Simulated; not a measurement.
**GaAs (F-43m): projected density of states**

A script is to give a projected density of states; the system is GaAs (F-43m).

Computed with the Python package of the program. Level of theory: DFT PBE, plane waves, PAW.

**Measured values to compare with.**

From “Evidence of valence band perturbations in GaAsN/GaAs(001): A combined variable-angle spectroscopic ellipsometry and modulated photoreflectance investigation”, 2008, arxiv:0805.2212, for a bulk crystal of GaAs at 300 K: band gap 1.412 ± 0.01 eV (direct).

The results are compared with them further down.

### 1 Starting point

The structure is cubic, space group F-43m (No. 216). Conventional cell: a = 5.654 Å, b = 5.654 Å, c = 5.654 Å, α = 90.00°, β = 90.00°, γ = 90.00°. Ga (site symmetry -43m) has 4 As at 2.45 Å as nearest neighbours. As (site symmetry -43m) has 4 Ga at 2.45 Å as nearest neighbours.

No structure file is read: the coordinates are typed or built in the script.

### 2 The code

pdos_gaas.py reads:

```python
import dft as az
import matplotlib.pyplot as plt
import numpy as np

CUTOFF_EV = 450
MESH = (6, 6, 6)
FILLING = "Fixed"
N_EMPTY = 10

cell = (
    az.Lattice.from_parameters(3.99777, 3.99777, 3.99777, alpha=60.0, beta=60.0, gamma=60.0)
    .atom("Ga", (0.0, 0.0, 0.0))
    .atom("As", (0.25, 0.25, 0.25))
)

model = (
    cell.calculation()
    .functional(az.Functional.PBE)
    .basis(CUTOFF_EV)
    .kpoints(*MESH, center="gamma")
    .occupations(FILLING)
    .scf(extra_bands=N_EMPTY)
    .density_of_states(projected=True, energy_step=0.1)
)
res = model.run(threads=1)
report = res.report

dos = res.density_of_states()
energy = np.asarray(dos.energies_ev) - dos.fermi_ev
curves = {}
for site in res.projected_density_of_states().sites:
    for shell in site.shells:
        weight = sum(np.sum(curve.g_bin_mean_per_ev, axis=0) for curve in shell.curves)
        name = f"{site.species} {shell.label}"
        curves[name] = curves.get(name, 0) + weight

window = (energy > -6) & (energy < 6)
fig, ax = plt.subplots(figsize=(5.5, 3.5))
for name, g in curves.items():
    if g[window].max() > 0.05:
        ax.plot(energy[window], g[window], label=name, lw=1)
        print(f"{name:8s} peak {g[window].max():7.3f} states/eV at {energy[window][g[window].argmax()]:6.2f} eV")
ax.set(xlabel="E - E_F (eV)", ylabel="states/eV")
ax.legend(fontsize=7)
fig.tight_layout()
fig.savefig("pdos.png", dpi=100)
```

### 3 The calls as engine input

The engine receives this input:

```yaml
crystal:
  lattice:
    a: 3.99777
    b: 3.99777
    c: 3.99777
    alpha: 60.0
    beta: 60.0
    gamma: 60.0
  atoms:
    - { symbol: Ga, position: [0.0, 0.0, 0.0] }
    - { symbol: As, position: [0.25, 0.25, 0.25] }
basis:
  ecutwfc: 450.0
kpoints:
  mp_grid:
    grid: [6, 6, 6]
    shift: [0.0, 0.0, 0.0]
hamiltonian:
  xc: pbe
scf:
  n_extra_bands: 10
  occupations:
    method: fixed
output:
  dos:
    de: 0.1
    projected: true
```

### 4 Launch

Command:

```bash
> python pdos_gaas.py
```

The program printed:

```text
Ga 4S    peak   0.485 states/eV at   2.47 eV
Ga 4P    peak   1.220 states/eV at   4.57 eV
As 4S    peak   0.200 states/eV at   2.47 eV
As 4P    peak   1.090 states/eV at  -2.23 eV
```

Run time: 2.6 s. Hardware: 1 thread of Arm Neoverse V2, shared host; peak memory 0.4 GiB.

### 5 The run's own record

From the engine's report, whether the script printed it or not:

| item | value |
| --- | --- |
| SCF cycles in all | 6 |
| k-points solved | 16 |
| plane waves | 941 |
| bands | 24 |
| valence electrons | 28 |
| free energy (eV) | -8639.81495 |
| Fermi level (eV) | 8.191 |
| lowest empty less highest filled level on the mesh, by band count (eV) | 0.514 |

### 6 The density of states that the run wrote

From dos.tsv among the run's results, states per cell in windows of 2 eV from the Fermi level (on a coarse mesh the curve is spiky, and it ends where the bands solved end):

| from | to | states |
| --- | --- | --- |
| -10 | -8 | 0.00 |
| -8 | -6 | 1.13 |
| -6 | -4 | 0.70 |
| -4 | -2 | 2.54 |
| -2 | 0 | 1.64 |
| 0 | 2 | 0.34 |
| 2 | 4 | 2.45 |
| 4 | 6 | 2.65 |
| 6 | 8 | 2.36 |

### 7 What came out

| quantity | value |
| --- | --- |
| free energy | -8639.8149 eV (-4319.9075 eV/atom) |
| gap on the mesh | 0.51 eV |

What this shows: On the mesh the gap is 0.51 eV; the true edges may lie between its points. Measured gap of GaAs: 1.412 eV (direct; 300 K; “Evidence of valence band perturbations in GaAsN/GaAs(001): A combined variable-angle spectroscopic ellipsometry and modulated photoreflectance investigation”, 2008, arxiv:0805.2212). This calculation gives 0.51 eV (-63.6 %). 3 values of this kind are on record (1.412 to 1.51 eV); this one was drawn at random among those near their median, those with a stated uncertainty first. Semilocal functionals underestimate gaps, which is the main cause of such a shortfall; excitons and temperature, left out, lower measured gaps and so can't explain it. What to keep in mind:
- Peaks are the largest values inside the energy window taken; deeper bands lie outside it.
- The crystal has a gap of about 0.51 eV on the mesh; bins of finite width blur the band edges.
- Curves are summed over the cell's atoms. Only shells that the potentials hold have channels, so projections don't add up to the total, least of all where a shell is missing (p of most metals); heights and places of peaks move with the mesh.
- The density of states is complete only as far up as bands were computed.
